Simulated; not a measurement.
# CoO+ (triplet): PBE, BLYP, r2SCAN, B97M-V, PBE0, B3LYP, wB97M-V, B2PLYP over vertical gaps between states, def2-QZVPP

Aim: run CoO+ (triplet) with these functionals over vertical gaps between states, and hold them against the top wave-function level at the same points.

The runs use an electronic-structure code, Gaussian basis; def2-QZVPP, all electrons in the functionals, frozen cores in the correlation of double hybrids and RPA.

The runs, in order: PBE, BLYP, r2SCAN, B97M-V, PBE0, B3LYP, wB97M-V, B2PLYP, at charge 1, triplet; charge 1, singlet; charge 1, quintet.

2 further runs of the same task are left out: 2 set aside as unsound or not needed.

## 1. What is computed

The geometry is a PBE0/def2-TZVP stationary point (not a proven minimum).

2 atoms, charge 1, spin multiplicity 3.

Atoms are counted from 1 here; the program's logs count them from 0.

Bond lengths: Co1–O2 1.703 Å.

Coordinates:

```xyz
2

Co    0.0000    0.0000    0.0000
O     0.0000    0.0000    1.7034
```

No dispersion term is added; B97M-V, wB97M-V hold VV10 nonlocal correlation. B3LYP takes the VWN-RPA correlation.

The geometry shown and the zero of energy belong to the point charge 1, triplet. The yardstick, UCCSD(T), and other wave-function levels (R restricted, U unrestricted, valence and pair active spaces) come from earlier runs.

## 2. PBE, charge 1, triplet

Input file in.yaml:

```yaml
crystal:
  periodic: [false, false, false]
  atoms:
    - {symbol: Co, position_ang: [0.000000, 0.000000, 0.000000]}
    - {symbol: O, position_ang: [0.000000, 0.000000, 1.703400]}
basis:
  gaussian: {orbitals: "def2-QZVPP.json"}
total_charge: 1
magnetization: {spin_polarized: true, initial_magnetization: 2}
hamiltonian: {xc: {name: PBE}}
output: {orbitals: {seedname: orbitals}}
```

Command:

```sh
> dft run in.yaml --threads 2 --pin off --events-out ev --progress --plain --max-ram 24576MiB --backend cuda --devices 0, --max-vram 18GiB
```

Log:

```text
Functional definition: PBE
  name "PBE"
  cite "Perdew, Burke & Ernzerhof, Phys. Rev. Lett. 77, 3865 (1996) doi:10.1103/PhysRevLett.77.3865"
  parent pbe
  parameter kappa = 0.804
  parameter beta = 0.06672455060314922
  exchange = pbe_x(kappa = kappa, mu = beta*pi^2/3)
  correlation = pbe_c(beta = beta)
714 factors; their error is unknown
mean field evaluation 1: about -39619.1371 eV, gradient 1.5e2 eV
mean field evaluation 2: about -39064.0257 eV, gradient 3.4e2 eV
mean field evaluation 4: about -39553.8577 eV, gradient 1.8e2 eV
mean field evaluation 8: about -39656.5433 eV, gradient 3.8e0 eV
mean field evaluation 16: about -39656.8381 eV, gradient 5.1e-5 eV
mean field evaluation 32: about -39606.4570 eV, gradient 4.5e1 eV
mean field evaluation 64: about -39656.8585 eV, gradient 1.9e-5 eV
mean field evaluation 96: about -39647.3283 eV, gradient 2.8e1 eV
mean field evaluation 128: about -39656.8214 eV, gradient 2.3e0 eV
mean field evaluation 160: about -39656.4076 eV, gradient 2.4e0 eV
mean field evaluation 192: about -39656.4631 eV, gradient 6.1e-5 eV
mean field evaluation 224: about -39656.8381 eV, gradient 1.3e-2 eV
mean field evaluation 256: about -39656.8577 eV, gradient 1.7e-2 eV
mean field evaluation 288: about -39656.8558 eV, gradient 3.6e-2 eV
mean field evaluation 320: about -39656.7945 eV, gradient 8.6e-1 eV
mean field evaluation 352: about -39656.8585 eV, gradient 2.1e-6 eV
mean field -39656.85845753 eV, -1457.3626679301 hartree, gradient 8.3e-6 eV, S^2 3.005821; 21 other end points of the search recorded, 0 dependent functions left out
reference -39656.85849299 eV, -1457.3626692332 hartree; 18, 16 occupied and 139, 141 virtual orbitals, 714 factors
Total energy: -39656.85849299 eV, -1457.3626692332 hartree
```

It took 20 s on 1 × H100 (card shared with other runs) with 2 threads of AMD EPYC 7R13, shared host; peak host memory 0.85 GiB.

From the report: ⟨S²⟩ of the determinant 3.006 (pure triplet: 2.00). The determinant is far from a pure spin state, so its energy mixes those of several spin states (harmless only where they are near-degenerate, as at dissociation).

## 3. PBE, charge 1, singlet

in.yaml: that of step 2 with these lines changed.

```diff
@@ -8,3 +8,3 @@
 total_charge: 1
-magnetization: {spin_polarized: true, initial_magnetization: 2}
+magnetization: {spin_polarized: true, initial_magnetization: 0}
 hamiltonian: {xc: {name: PBE}}
```

The command is unchanged.

Log, cut to the lines that bear on the results:

```text
Functional definition: PBE
  name "PBE"
  cite "Perdew, Burke & Ernzerhof, Phys. Rev. Lett. 77, 3865 (1996) doi:10.1103/PhysRevLett.77.3865"
  parent pbe
[...]
714 factors; their error is unknown
[...]
mean field -39656.69732775 eV, -1457.3567465200 hartree, gradient 7.5e-6 eV, S^2 2.011048; 22 other end points of the search recorded, 0 dependent functions left out
reference -39656.69736242 eV, -1457.3567477940 hartree; 17, 17 occupied and 140, 140 virtual orbitals, 714 factors
Total energy: -39656.69736242 eV, -1457.3567477940 hartree
```

Run time: 15 s. Hardware: 1 × H100 (card shared with other runs) with 2 threads of AMD EPYC 7R13, shared host; peak host memory 0.84 GiB.

From the report: ⟨S²⟩ of the determinant 2.011 (pure singlet: 0.00). The determinant is far from a pure spin state, so its energy mixes those of several spin states (harmless only where they are near-degenerate, as at dissociation).

From charge 1, triplet: +15.5 kJ/mol.

## 4. PBE, charge 1, quintet

in.yaml: that of step 3 with these lines changed.

```diff
@@ -8,3 +8,3 @@
 total_charge: 1
-magnetization: {spin_polarized: true, initial_magnetization: 0}
+magnetization: {spin_polarized: true, initial_magnetization: 4}
 hamiltonian: {xc: {name: PBE}}
```

Launched as before.

Log:

```text
Functional definition: PBE
  name "PBE"
  cite "Perdew, Burke & Ernzerhof, Phys. Rev. Lett. 77, 3865 (1996) doi:10.1103/PhysRevLett.77.3865"
  parent pbe
  parameter kappa = 0.804
  parameter beta = 0.06672455060314922
  exchange = pbe_x(kappa = kappa, mu = beta*pi^2/3)
  correlation = pbe_c(beta = beta)
714 factors; their error is unknown
mean field evaluation 1: about -39631.3553 eV, gradient 1.2e2 eV
mean field evaluation 2: about -39149.8336 eV, gradient 3.1e2 eV
mean field evaluation 4: about -39630.4497 eV, gradient 9.8e1 eV
mean field evaluation 8: about -39657.6499 eV, gradient 2.5e-3 eV
mean field evaluation 16: about -39654.4606 eV, gradient 2.4e1 eV
mean field evaluation 32: about -39657.6402 eV, gradient 1.8e-5 eV
mean field -39657.64024259 eV, -1457.3913980011 hartree, gradient 1.9e-5 eV, S^2 6.006615; 2 other end points of the search recorded, 0 dependent functions left out
reference -39657.64027858 eV, -1457.3913993237 hartree; 19, 15 occupied and 138, 142 virtual orbitals, 714 factors
Total energy: -39657.64027858 eV, -1457.3913993237 hartree
```

Wall time 6.5 s (1 × H100 (card shared with other runs) with 2 threads of AMD EPYC 7R13, shared host); peak host memory 0.79 GiB.

From the report: ⟨S²⟩ of the determinant 6.007 (pure quintet: 6.00).

From charge 1, triplet: -75.4 kJ/mol.

## 5. BLYP, charge 1, triplet

in.yaml: that of step 4 with these lines changed.

```diff
@@ -8,4 +8,3 @@
 total_charge: 1
-magnetization: {spin_polarized: true, initial_magnetization: 4}
-hamiltonian: {xc: {name: PBE}}
-output: {orbitals: {seedname: orbitals}}
+magnetization: {spin_polarized: true, initial_magnetization: 2}
+hamiltonian: {xc: {name: BLYP}}
```

Same command.

Log, cut to the lines that bear on the results:

```text
Functional definition: BLYP
  name "BLYP"
  cite "Becke, Phys. Rev. A 38, 3098 (1988) doi:10.1103/PhysRevA.38.3098"
  cite "Lee, Yang & Parr, Phys. Rev. B 37, 785 (1988) doi:10.1103/PhysRevB.37.785"
[...]
714 factors; their error is unknown
[...]
mean field -39667.55907339 eV, -1457.7559083098 hartree, gradient 1.9e-6 eV, S^2 3.006354; 22 other end points of the search recorded, 0 dependent functions left out
reference -39667.55932274 eV, -1457.7559174732 hartree; 18, 16 occupied and 139, 141 virtual orbitals, 714 factors
Total energy: -39667.55932274 eV, -1457.7559174732 hartree
```

Wall time 19 s (1 × H100 (card shared with other runs) with 2 threads of AMD EPYC 7R13, shared host); peak host memory 0.84 GiB.

From the report: ⟨S²⟩ of the determinant 3.006 (pure triplet: 2.00). The determinant is far from a pure spin state, so its energy mixes those of several spin states (harmless only where they are near-degenerate, as at dissociation).

## 6. BLYP, charge 1, singlet

in.yaml: that of step 5 with these lines changed.

```diff
@@ -8,3 +8,3 @@
 total_charge: 1
-magnetization: {spin_polarized: true, initial_magnetization: 2}
+magnetization: {spin_polarized: true, initial_magnetization: 0}
 hamiltonian: {xc: {name: BLYP}}
```

Same command.

Log, cut to the lines that bear on the results:

```text
Functional definition: BLYP
  name "BLYP"
  cite "Becke, Phys. Rev. A 38, 3098 (1988) doi:10.1103/PhysRevA.38.3098"
  cite "Lee, Yang & Parr, Phys. Rev. B 37, 785 (1988) doi:10.1103/PhysRevB.37.785"
[...]
714 factors; their error is unknown
[...]
mean field -39667.41749660 eV, -1457.7507054586 hartree, gradient 8.4e-6 eV, S^2 2.010910; 21 other end points of the search recorded, 0 dependent functions left out
reference -39667.41774374 eV, -1457.7507145411 hartree; 17, 17 occupied and 140, 140 virtual orbitals, 714 factors
Total energy: -39667.41774374 eV, -1457.7507145411 hartree
```

Run time: 12 s. Hardware: 1 × H100 (card shared with other runs) with 2 threads of AMD EPYC 7R13, shared host; peak host memory 0.85 GiB.

From the report: ⟨S²⟩ of the determinant 2.011 (pure singlet: 0.00). The determinant is far from a pure spin state, so its energy mixes those of several spin states (harmless only where they are near-degenerate, as at dissociation).

From charge 1, triplet: +13.7 kJ/mol.

## 7. BLYP, charge 1, quintet

in.yaml: that of step 6 with these lines changed.

```diff
@@ -8,3 +8,3 @@
 total_charge: 1
-magnetization: {spin_polarized: true, initial_magnetization: 0}
+magnetization: {spin_polarized: true, initial_magnetization: 4}
 hamiltonian: {xc: {name: BLYP}}
```

Launched as before.

Log:

```text
Functional definition: BLYP
  name "BLYP"
  cite "Becke, Phys. Rev. A 38, 3098 (1988) doi:10.1103/PhysRevA.38.3098"
  cite "Lee, Yang & Parr, Phys. Rev. B 37, 785 (1988) doi:10.1103/PhysRevB.37.785"
  parameter beta = 0.0042
  parameter a = 0.04918
  parameter b = 0.132
  parameter c = 0.2533
  parameter d = 0.349
  exchange = b88_x(beta = beta)
  correlation = lyp_c(a = a, b = b, c = c, d = d)
714 factors; their error is unknown
mean field evaluation 1: about -39643.1241 eV, gradient 1.2e2 eV
mean field evaluation 2: about -39172.7157 eV, gradient 3.1e2 eV
mean field evaluation 4: about -39637.9749 eV, gradient 1.0e2 eV
mean field evaluation 8: about -39668.3229 eV, gradient 2.6e-3 eV
mean field evaluation 16: about -39665.1605 eV, gradient 2.5e1 eV
mean field evaluation 32: about -39668.3135 eV, gradient 1.8e-5 eV
mean field -39668.31349836 eV, -1457.7836329161 hartree, gradient 2.4e-5 eV, S^2 6.007615; 3 other end points of the search recorded, 0 dependent functions left out
reference -39668.31374819 eV, -1457.7836420973 hartree; 19, 15 occupied and 138, 142 virtual orbitals, 714 factors
Total energy: -39668.31374819 eV, -1457.7836420973 hartree
```

It took 5.5 s on 1 × H100 (card shared with other runs) with 2 threads of AMD EPYC 7R13, shared host; peak host memory 0.79 GiB.

From the report: ⟨S²⟩ of the determinant 6.008 (pure quintet: 6.00).

From charge 1, triplet: -72.8 kJ/mol.

## 8. r2SCAN, charge 1, triplet

in.yaml: that of step 7 with these lines changed.

```diff
@@ -8,3 +8,3 @@
 total_charge: 1
-magnetization: {spin_polarized: true, initial_magnetization: 4}
-hamiltonian: {xc: {name: BLYP}}
+magnetization: {spin_polarized: true, initial_magnetization: 2}
+hamiltonian: {xc: {name: r2SCAN}}
```

Launched as before.

Log, cut to the lines that bear on the results:

```text
Functional definition: r2SCAN
  name "r2SCAN"
  cite "Furness, Kaplan, Ning, Perdew & Sun, J. Phys. Chem. Lett. 11, 8208 (2020) doi:10.1021/acs.jpclett.0c02405"
  cite "Furness, Kaplan, Ning, Perdew & Sun, J. Phys. Chem. Lett. 11, 9248 (2020) doi:10.1021/acs.jpclett.0c03077"
  parent r2scan
[...]
714 factors; their error is unknown
[...]
mean field -39663.81924518 eV, -1457.6184721582 hartree, gradient 3.1e-6 eV, S^2 3.014802; 25 other end points of the search recorded, 0 dependent functions left out
reference -39663.81925772 eV, -1457.6184726187 hartree; 18, 16 occupied and 139, 141 virtual orbitals, 714 factors
Total energy: -39663.81925772 eV, -1457.6184726187 hartree
```

Wall time 23 s (1 × H100 (card shared with other runs) with 2 threads of AMD EPYC 7R13, shared host); peak host memory 0.84 GiB.

From the report: ⟨S²⟩ of the determinant 3.015 (pure triplet: 2.00). The determinant is far from a pure spin state, so its energy mixes those of several spin states (harmless only where they are near-degenerate, as at dissociation).

## 9. r2SCAN, charge 1, singlet

in.yaml: that of step 8 with these lines changed.

```diff
@@ -8,3 +8,3 @@
 total_charge: 1
-magnetization: {spin_polarized: true, initial_magnetization: 2}
+magnetization: {spin_polarized: true, initial_magnetization: 0}
 hamiltonian: {xc: {name: r2SCAN}}
```

Launched as before.

Log, cut to the lines that bear on the results:

```text
Functional definition: r2SCAN
  name "r2SCAN"
  cite "Furness, Kaplan, Ning, Perdew & Sun, J. Phys. Chem. Lett. 11, 8208 (2020) doi:10.1021/acs.jpclett.0c02405"
  cite "Furness, Kaplan, Ning, Perdew & Sun, J. Phys. Chem. Lett. 11, 9248 (2020) doi:10.1021/acs.jpclett.0c03077"
  parent r2scan
[...]
714 factors; their error is unknown
[...]
mean field -39663.70878938 eV, -1457.6144129823 hartree, gradient 1.2e-5 eV, S^2 2.026314; 10 other end points of the search recorded, 0 dependent functions left out
reference -39663.70880159 eV, -1457.6144134312 hartree; 17, 17 occupied and 140, 140 virtual orbitals, 714 factors
Total energy: -39663.70880159 eV, -1457.6144134312 hartree
```

Wall time 13 s (1 × H100 (card shared with other runs) with 2 threads of AMD EPYC 7R13, shared host); peak host memory 0.82 GiB.

From the report: ⟨S²⟩ of the determinant 2.026 (pure singlet: 0.00). The determinant is far from a pure spin state, so its energy mixes those of several spin states (harmless only where they are near-degenerate, as at dissociation).

From charge 1, triplet: +10.7 kJ/mol.

## 10. r2SCAN, charge 1, quintet

in.yaml: that of step 9 with these lines changed.

```diff
@@ -8,3 +8,3 @@
 total_charge: 1
-magnetization: {spin_polarized: true, initial_magnetization: 0}
+magnetization: {spin_polarized: true, initial_magnetization: 4}
 hamiltonian: {xc: {name: r2SCAN}}
```

The command is unchanged.

Log:

```text
Functional definition: r2SCAN
  name "r2SCAN"
  cite "Furness, Kaplan, Ning, Perdew & Sun, J. Phys. Chem. Lett. 11, 8208 (2020) doi:10.1021/acs.jpclett.0c02405"
  cite "Furness, Kaplan, Ning, Perdew & Sun, J. Phys. Chem. Lett. 11, 9248 (2020) doi:10.1021/acs.jpclett.0c03077"
  parent r2scan
  parameter k0 = 0.174
  parameter k1 = 0.065
  parameter a1 = 4.9479
  exchange = r2scan_x(k0 = k0, k1 = k1, a1 = a1)
  correlation = r2scan_c
714 factors; their error is unknown
mean field evaluation 1: about -39639.3019 eV, gradient 1.2e2 eV
mean field evaluation 2: about -39156.3786 eV, gradient 3.0e2 eV
mean field evaluation 4: about -39633.7991 eV, gradient 1.0e2 eV
mean field evaluation 8: about -39664.5287 eV, gradient 4.1e-3 eV
mean field evaluation 16: about -39664.4765 eV, gradient 2.4e0 eV
mean field -39664.52364384 eV, -1457.6443583313 hartree, gradient 2.6e-5 eV, S^2 6.013954; 3 other end points of the search recorded, 0 dependent functions left out
reference -39664.52365612 eV, -1457.6443587825 hartree; 19, 15 occupied and 138, 142 virtual orbitals, 714 factors
Total energy: -39664.52365612 eV, -1457.6443587825 hartree
```

Wall time 6.5 s (1 × H100 (card shared with other runs) with 2 threads of AMD EPYC 7R13, shared host); peak host memory 0.8 GiB.

From the report: ⟨S²⟩ of the determinant 6.014 (pure quintet: 6.00).

From charge 1, triplet: -68.0 kJ/mol.

## 11. B97M-V, charge 1, triplet

in.yaml: that of step 10 with these lines changed.

```diff
@@ -8,3 +8,3 @@
 total_charge: 1
-magnetization: {spin_polarized: true, initial_magnetization: 4}
-hamiltonian: {xc: {name: r2SCAN}}
+magnetization: {spin_polarized: true, initial_magnetization: 2}
+hamiltonian: {xc: {name: B97M-V}}
```

The command is unchanged.

Log, cut to the lines that bear on the results:

```text
Functional definition: B97M-V
  name "B97M-V"
  cite "Mardirossian & Head-Gordon, J. Chem. Phys. 142, 074111 (2015) doi:10.1063/1.4907719"
  cite "Becke, J. Chem. Phys. 107, 8554 (1997) doi:10.1063/1.475007"
  cite "Vydrov & Van Voorhis, J. Chem. Phys. 133, 244103 (2010) doi:10.1063/1.3521275"
  # Of w^i u^j: cxij and so on, Table III.
[...]
  gx(w, u) = cx00 + cx01*u + cx02*u^2 + (cx10 + cx11*u)*w
  gss(w, u) = css00 + css02*u^2 + css10*w + (css32*w^3 + css42*w^4)*u^2
  gos(w, u) = cos00 + cos01*u + cos03*u^3 + cos10*w + cos32*w^3*u^2
[...]
      + integral(e_c_pw_mod_opposite_spin*gos(b97_w_opposite, b97_u_opposite)) + vv10(b, c)
714 factors; their error is unknown
[...]
mean field -39656.24217864 eV, -1457.3400200988 hartree, gradient 6.0e-6 eV, S^2 3.020373; 20 other end points of the search recorded, 0 dependent functions left out
reference -39656.24222958 eV, -1457.3400219705 hartree; 18, 16 occupied and 139, 141 virtual orbitals, 714 factors
Total energy: -39656.24222958 eV, -1457.3400219705 hartree
```

Wall time 24 s (1 × H100 (card shared with other runs) with 2 threads of AMD EPYC 7R13, shared host); peak host memory 0.89 GiB.

From the report: ⟨S²⟩ of the determinant 3.020 (pure triplet: 2.00). The determinant is far from a pure spin state, so its energy mixes those of several spin states (harmless only where they are near-degenerate, as at dissociation).

## 12. B97M-V, charge 1, singlet

in.yaml: that of step 11 with these lines changed.

```diff
@@ -8,3 +8,3 @@
 total_charge: 1
-magnetization: {spin_polarized: true, initial_magnetization: 2}
+magnetization: {spin_polarized: true, initial_magnetization: 0}
 hamiltonian: {xc: {name: B97M-V}}
```

The command is unchanged.

Log, cut to the lines that bear on the results:

```text
Functional definition: B97M-V
  name "B97M-V"
  cite "Mardirossian & Head-Gordon, J. Chem. Phys. 142, 074111 (2015) doi:10.1063/1.4907719"
  cite "Becke, J. Chem. Phys. 107, 8554 (1997) doi:10.1063/1.475007"
  cite "Vydrov & Van Voorhis, J. Chem. Phys. 133, 244103 (2010) doi:10.1063/1.3521275"
  # Of w^i u^j: cxij and so on, Table III.
[...]
  gx(w, u) = cx00 + cx01*u + cx02*u^2 + (cx10 + cx11*u)*w
  gss(w, u) = css00 + css02*u^2 + css10*w + (css32*w^3 + css42*w^4)*u^2
  gos(w, u) = cos00 + cos01*u + cos03*u^3 + cos10*w + cos32*w^3*u^2
[...]
      + integral(e_c_pw_mod_opposite_spin*gos(b97_w_opposite, b97_u_opposite)) + vv10(b, c)
714 factors; their error is unknown
[...]
mean field -39655.98169001 eV, -1457.3304473180 hartree, gradient 2.1e-6 eV, S^2 2.025785; 13 other end points of the search recorded, 0 dependent functions left out
reference -39655.98173957 eV, -1457.3304491392 hartree; 17, 17 occupied and 140, 140 virtual orbitals, 714 factors
Total energy: -39655.98173957 eV, -1457.3304491392 hartree
```

Run time: 16 s. Hardware: 1 × H100 (card shared with other runs) with 2 threads of AMD EPYC 7R13, shared host; peak host memory 0.87 GiB.

From the report: ⟨S²⟩ of the determinant 2.026 (pure singlet: 0.00). The determinant is far from a pure spin state, so its energy mixes those of several spin states (harmless only where they are near-degenerate, as at dissociation).

From charge 1, triplet: +25.1 kJ/mol.

## 13. B97M-V, charge 1, quintet

in.yaml: that of step 12 with these lines changed.

```diff
@@ -8,3 +8,3 @@
 total_charge: 1
-magnetization: {spin_polarized: true, initial_magnetization: 0}
+magnetization: {spin_polarized: true, initial_magnetization: 4}
 hamiltonian: {xc: {name: B97M-V}}
```

Launched as before.

Log, cut to the lines that bear on the results:

```text
Functional definition: B97M-V
  name "B97M-V"
  cite "Mardirossian & Head-Gordon, J. Chem. Phys. 142, 074111 (2015) doi:10.1063/1.4907719"
  cite "Becke, J. Chem. Phys. 107, 8554 (1997) doi:10.1063/1.475007"
  cite "Vydrov & Van Voorhis, J. Chem. Phys. 133, 244103 (2010) doi:10.1063/1.3521275"
  # Of w^i u^j: cxij and so on, Table III.
[...]
  gx(w, u) = cx00 + cx01*u + cx02*u^2 + (cx10 + cx11*u)*w
  gss(w, u) = css00 + css02*u^2 + css10*w + (css32*w^3 + css42*w^4)*u^2
  gos(w, u) = cos00 + cos01*u + cos03*u^3 + cos10*w + cos32*w^3*u^2
[...]
      + integral(e_c_pw_mod_opposite_spin*gos(b97_w_opposite, b97_u_opposite)) + vv10(b, c)
714 factors; their error is unknown
[...]
mean field -39656.84366995 eV, -1457.3621244967 hartree, gradient 6.8e-6 eV, S^2 6.014711; 3 other end points of the search recorded, 0 dependent functions left out
reference -39656.84371927 eV, -1457.3621263089 hartree; 19, 15 occupied and 138, 142 virtual orbitals, 714 factors
Total energy: -39656.84371927 eV, -1457.3621263089 hartree
```

Run time: 6 s. Hardware: 1 × H100 (card shared with other runs) with 2 threads of AMD EPYC 7R13, shared host; peak host memory 0.88 GiB.

From the report: ⟨S²⟩ of the determinant 6.015 (pure quintet: 6.00).

From charge 1, triplet: -58.0 kJ/mol.

## 14. PBE0, charge 1, triplet

in.yaml: that of step 13 with these lines changed.

```diff
@@ -8,3 +8,4 @@
 total_charge: 1
-magnetization: {spin_polarized: true, initial_magnetization: 4}
-hamiltonian: {xc: {name: B97M-V}}
+magnetization: {spin_polarized: true, initial_magnetization: 2}
+hamiltonian: {xc: {name: PBE0}}
+output: {orbitals: {seedname: orbitals}}
```

The command is unchanged.

Log, cut to the lines that bear on the results:

```text
Functional definition: PBE0
  name "PBE0"
  cite "Adamo & Barone, J. Chem. Phys. 110, 6158 (1999) doi:10.1063/1.478522"
  cite "Perdew, Burke & Ernzerhof, Phys. Rev. Lett. 77, 3865 (1996) doi:10.1103/PhysRevLett.77.3865"
  parent pbe
[...]
833 factors; their error is unknown
[...]
mean field -39656.52670831 eV, -1457.3504763711 hartree, gradient 6.6e-6 eV, S^2 3.014874; 12 other end points of the search recorded, 0 dependent functions left out
reference -39656.52673339 eV, -1457.3504772927 hartree; 18, 16 occupied and 139, 141 virtual orbitals, 833 factors
Total energy: -39656.52673339 eV, -1457.3504772927 hartree
```

It took 16 s on 1 × H100 (card shared with other runs) with 2 threads of AMD EPYC 7R13, shared host; peak host memory 0.82 GiB.

From the report: ⟨S²⟩ of the determinant 3.015 (pure triplet: 2.00). The determinant is far from a pure spin state, so its energy mixes those of several spin states (harmless only where they are near-degenerate, as at dissociation).

(Continued in part 2 of 2.)
